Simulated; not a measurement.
# C₂H₃NOSe: one molecule under many settings, part 2 of 2

Gaussian basis; the settings change from run to run.

**7. wPBEh/6-31G***

Options: unrestricted orbitals, a grid of angular degree 11, a point charge of 0.50 e beside it.

The input, in.yaml:

```yaml
crystal:
  periodic: [false, false, false]
  atoms:
    - {symbol: N, position_ang: [-1.061919, 0.864385, -0.301881]}
    - {symbol: C, position_ang: [-0.509227, -0.293808, -0.442180]}
    - {symbol: C, position_ang: [0.827700, -0.459356, 0.033192]}
    - {symbol: O, position_ang: [1.021962, -1.461222, 0.887660]}
    - {symbol: Se, position_ang: [2.168018, 0.517534, -0.623691]}
    - {symbol: H, position_ang: [-0.563465, 1.664035, 0.093738]}
    - {symbol: H, position_ang: [-1.973347, 1.048243, -0.694012]}
    - {symbol: H, position_ang: [0.182678, -1.936913, 0.991272]}
basis:
  gaussian: {orbitals: "6-31G*", final_grid: {core_spheres: 5, valence_spheres: 4, degree: 11}, point_charges: [{charge: 0.50, position_ang: [6.442, -0.081, 0.579]}]}
magnetization: {spin_polarized: true, initial_magnetization: 0}
hamiltonian: {xc: {name: wPBEh}}
output: {forces: true}
```

Started as:

```console
dft run in.yaml --threads 4 --pin off --events-out ev --progress --plain --max-ram 10444MiB
```

Standard output (excerpt; [...] marks lines left out):

```text
Functional definition: wPBEh
  name "wPBEh"
  cite "Heyd, Scuseria & Ernzerhof, J. Chem. Phys. 118, 8207 (2003) doi:10.1063/1.1564060"
  cite "Krukau, Vydrov, Izmaylov & Scuseria, J. Chem. Phys. 125, 224106 (2006) doi:10.1063/1.2404663"
  cite "Heyd & Scuseria, J. Chem. Phys. 120, 7274 (2004) doi:10.1063/1.1668634"
  cite "Ernzerhof & Perdew, J. Chem. Phys. 109, 3313 (1998) doi:10.1063/1.476928"
  cite "Perdew, Burke & Ernzerhof, Phys. Rev. Lett. 77, 3865 (1996) doi:10.1103/PhysRevLett.77.3865"
  parent pbe
[...]
978 factors; integrals over basis functions are off by at most 9.3e-4 eV
90 factors; integrals over basis functions are off by at most 3.1e-7 eV
[...]
mean field -70985.29035239 eV, -2608.6613048924 hartree, gradient 4.4e-5 eV, S^2 0.000000; 1 other end points of the search recorded, 0 dependent functions left out
[...]
reference -70985.29038970 eV, -2608.6613062635 hartree; 32, 32 occupied and 69, 69 virtual orbitals, 978 factors
Total energy: -70985.29038970 eV, -2608.6613062635 hartree
Atom 0 at    -1.061919     0.864385    -0.301881 Å, force    -0.037553     0.181510     0.002724 eV/Å
Atom 1 at    -0.509227    -0.293808    -0.442180 Å, force     0.028785    -0.279327    -0.022481 eV/Å
Atom 2 at     0.827700    -0.459356     0.033192 Å, force    -0.181853    -0.157028     0.095124 eV/Å
Atom 3 at     1.021962    -1.461222     0.887660 Å, force     0.305254     0.051914     0.128400 eV/Å
Atom 4 at     2.168018     0.517534    -0.623691 Å, force     0.399270     0.252274    -0.149156 eV/Å
Atom 5 at    -0.563465     1.664035     0.093738 Å, force     0.023403     0.011241     0.038196 eV/Å
Atom 6 at    -1.973347     1.048243    -0.694012 Å, force    -0.184453     0.101311    -0.058697 eV/Å
Atom 7 at     0.182678    -1.936913     0.991272 Å, force    -0.253247    -0.156098    -0.010591 eV/Å
Dipole moment:    -1.182322     0.202810     0.265281 e Å
```

Wall time 1 s (4 threads of AMD EPYC 9R45, shared host); peak memory 0.3 GiB.

Largest force 0.495 eV/Å, dipole 5.90 D, ⟨S²⟩ 0.000.

**8. RPA/ANO-RCC-VTZP**

This run has correlated electrons set to outside_noble_gas.

Edit in.yaml of step 7 so:

```diff
@@ -12,5 +12,4 @@
 basis:
-  gaussian: {orbitals: "6-31G*", final_grid: {core_spheres: 5, valence_spheres: 4, degree: 11}, point_charges: [{charge: 0.50, position_ang: [6.442, -0.081, 0.579]}]}
-magnetization: {spin_polarized: true, initial_magnetization: 0}
-hamiltonian: {xc: {name: wPBEh}}
-output: {forces: true}
+  gaussian: {orbitals: ANO-RCC-VTZP}
+hamiltonian: {xc: {name: HF}}
+correlation: {method: rpa, electrons: outside_noble_gas}
```

Launched as before.

Standard output:

```text
Functional definition: HF
  name "HF"
  cite "Fock, Z. Phys. 61, 126 (1930) doi:10.1007/BF01340294"
  parent pbe
  exchange = exact_x
  correlation = 0
1269 factors; integrals over basis functions are off by at most 8.6e-4 eV
mean field evaluation 1: about -71699.3149 eV, gradient 3.5e1 eV
mean field evaluation 2: about -71699.4495 eV, gradient 3.5e1 eV
mean field evaluation 4: about -71702.3326 eV, gradient 4.8e0 eV
mean field evaluation 8: about -71702.4308 eV, gradient 2.4e-1 eV
mean field evaluation 16: about -71687.9235 eV, gradient 4.8e1 eV
mean field -71702.43167188 eV, -2635.0157622877 hartree, gradient 2.5e-6 eV, S^2 0.000000; 1 other end points of the search recorded, 0 dependent functions left out; unrestricted orbitals would lower it
18 core orbitals not correlated: weight in the atoms' cores, before any rotation towards them, 1.000 or more for the frozen orbitals, at most 0.000 for the correlated occupied ones
reference -71702.43167188 eV, -2635.0157622877 hartree; 14, 14 occupied and 173, 173 virtual orbitals, 1269 factors
Total energy: -71730.34928459 eV, -2636.0417156316 hartree
Relativity: scalar
```

Run time: 3.7 s. Hardware: 4 threads of AMD EPYC 9R45, shared host; peak memory 0.57 GiB.

**9. PBE/def2-mTZVPP**

Set apart from the defaults: multiplicity 3, density fitting with def2-universal-jkfit.

Edit in.yaml of step 8 so:

```diff
@@ -12,4 +12,5 @@
 basis:
-  gaussian: {orbitals: ANO-RCC-VTZP}
-hamiltonian: {xc: {name: HF}}
-correlation: {method: rpa, electrons: outside_noble_gas}
+  gaussian: {orbitals: def2-mTZVPP, fitting: {mean_field: def2-universal-jkfit}}
+magnetization: {spin_polarized: true, initial_magnetization: 2}
+hamiltonian: {xc: {name: PBE}}
+output: {forces: true}
```

Launched as before.

Standard output (excerpt; [...] marks lines left out):

```text
Functional definition: PBE
  name "PBE"
  cite "Perdew, Burke & Ernzerhof, Phys. Rev. Lett. 77, 3865 (1996) doi:10.1103/PhysRevLett.77.3865"
  parent pbe
[...]
624 factors; integrals over basis functions are off by at most 8.8e-1 eV
[...]
mean field -70991.49378955 eV, -2608.8892770031 hartree, gradient 3.4e-5 eV, S^2 2.006014; 5 other end points of the search recorded, 0 dependent functions left out
[...]
reference -70991.49381992 eV, -2608.8892781192 hartree; 33, 31 occupied and 104, 106 virtual orbitals, 624 factors
Total energy: -70991.49381992 eV, -2608.8892781192 hartree
Atom 0 at    -1.061919     0.864385    -0.301881 Å, force    -1.706987     2.861304    -0.561704 eV/Å
Atom 1 at    -0.509227    -0.293808    -0.442180 Å, force     1.974365    -2.070955     1.337185 eV/Å
Atom 2 at     0.827700    -0.459356     0.033192 Å, force    -1.803794    -0.786878    -0.977045 eV/Å
Atom 3 at     1.021962    -1.461222     0.887660 Å, force     1.330437    -1.163130     0.561954 eV/Å
Atom 4 at     2.168018     0.517534    -0.623691 Å, force     1.211793     1.062875    -0.115173 eV/Å
Atom 5 at    -0.563465     1.664035     0.093738 Å, force    -0.052730     0.055500    -0.253518 eV/Å
Atom 6 at    -1.973347     1.048243    -0.694012 Å, force    -0.380131     0.174911    -0.056913 eV/Å
Atom 7 at     0.182678    -1.936913     0.991272 Å, force    -0.572953    -0.133627     0.065215 eV/Å
Dipole moment:    -0.725447     0.247551     0.093411 e Å
```

Run time: 1.4 s. Hardware: 4 threads of AMD EPYC 9R45, shared host; peak memory 0.26 GiB.

Largest force 3.379 eV/Å, dipole 3.71 D, ⟨S²⟩ 2.006.

**10. wPBEh/def2-mTZVP**

Set apart from the defaults: multiplicity 3, atoms shaken by 0.03 Å, the search for lower states set to light.

The input, in.yaml:

```yaml
crystal:
  periodic: [false, false, false]
  atoms:
    - {symbol: N, position_ang: [-1.059942, 0.887664, -0.288488]}
    - {symbol: C, position_ang: [-0.530431, -0.308725, -0.420206]}
    - {symbol: C, position_ang: [0.806098, -0.521857, 0.020888]}
    - {symbol: O, position_ang: [1.087796, -1.459570, 0.865635]}
    - {symbol: Se, position_ang: [2.170246, 0.497304, -0.642175]}
    - {symbol: H, position_ang: [-0.551136, 1.641656, 0.120233]}
    - {symbol: H, position_ang: [-1.922466, 1.067531, -0.700829]}
    - {symbol: H, position_ang: [0.131776, -1.909560, 0.959476]}
basis:
  gaussian: {orbitals: def2-mTZVP}
magnetization: {spin_polarized: true, initial_magnetization: 2}
hamiltonian: {xc: {name: wPBEh}}
scf: {lower_state_search: light}
```

Launched as before.

Standard output (excerpt; [...] marks lines left out):

```text
Functional definition: wPBEh
  name "wPBEh"
  cite "Heyd, Scuseria & Ernzerhof, J. Chem. Phys. 118, 8207 (2003) doi:10.1063/1.1564060"
  cite "Krukau, Vydrov, Izmaylov & Scuseria, J. Chem. Phys. 125, 224106 (2006) doi:10.1063/1.2404663"
  cite "Heyd & Scuseria, J. Chem. Phys. 120, 7274 (2004) doi:10.1063/1.1668634"
  cite "Ernzerhof & Perdew, J. Chem. Phys. 109, 3313 (1998) doi:10.1063/1.476928"
  cite "Perdew, Burke & Ernzerhof, Phys. Rev. Lett. 77, 3865 (1996) doi:10.1103/PhysRevLett.77.3865"
  parent pbe
[...]
1151 factors; integrals over basis functions are off by at most 1.1e-3 eV
99 factors; integrals over basis functions are off by at most 3.6e-7 eV
[...]
mean field -70993.11417801 eV, -2608.9488251808 hartree, gradient 1.9e-5 eV, S^2 2.023647; 5 other end points of the search recorded, 0 dependent functions left out
reference -70993.11421242 eV, -2608.9488264452 hartree; 33, 31 occupied and 93, 95 virtual orbitals, 1151 factors
Total energy: -70993.11421242 eV, -2608.9488264452 hartree
```

Wall time 2.5 s (4 threads of AMD EPYC 9R45, shared host); peak memory 0.45 GiB.

⟨S²⟩ 2.024.

**11. All runs side by side**

```
             level  charge  multiplicity               geometry  functions  energy (eV)    time
B3LYP5/aug-pcseg-2       0             1                relaxed        312   -71005.233     2 s
      B3LYP/6-31G*       0             1                relaxed        101   -71000.256  0.75 s
   r2SCAN50/6-31G*       1             2                relaxed        101   -70985.071   4.7 s
  wB97X/cc-pVTZ-DK       0             1                 scaled        205   -71774.432   2.5 s
LC-wPBE/def2-TZVPD       0             1                relaxed        235   -70996.575   1.8 s
      wPBEh/6-31G*       0             1  relaxed, point charge        101   -70985.290     1 s
  RPA/ANO-RCC-VTZP       0             1                relaxed        205   -71730.349   3.7 s
   PBE/def2-mTZVPP       0             3                relaxed        137   -70991.494   1.4 s
  wPBEh/def2-mTZVP       0             3                 shaken        126   -70993.114   2.5 s
```

**12. Outcome**

What follows sums up all 2 parts.

```
                                         quantity                   value
                                             runs                       9
                                         quickest    B3LYP/6-31G*, 0.75 s
                                          slowest  r2SCAN50/6-31G*, 4.7 s
spread of total energies, same state and geometry                733.8 eV
                  dipole, same state and geometry          4.75 to 4.98 D
```

In words: Run time spans a factor of 6, from B3LYP/6-31G* to r2SCAN50/6-31G*. The jobs differ in tasks and options as well as level. The totals spread over 734 eV; they can't be compared across methods or bases. Some of these runs are scalar-relativistic and others not, which shifts the totals of all-electron atoms past neon by several eV an atom and more; core potentials, where a basis has them, take the core out of the total altogether. At the PBE0-D4/def2-TZVP geometry and in the same state, the sound runs without point charges leave forces up to 0.76 eV/Å (LC-wPBE/def2-TZVPD), against 6.8 eV/Å where the atoms were moved.
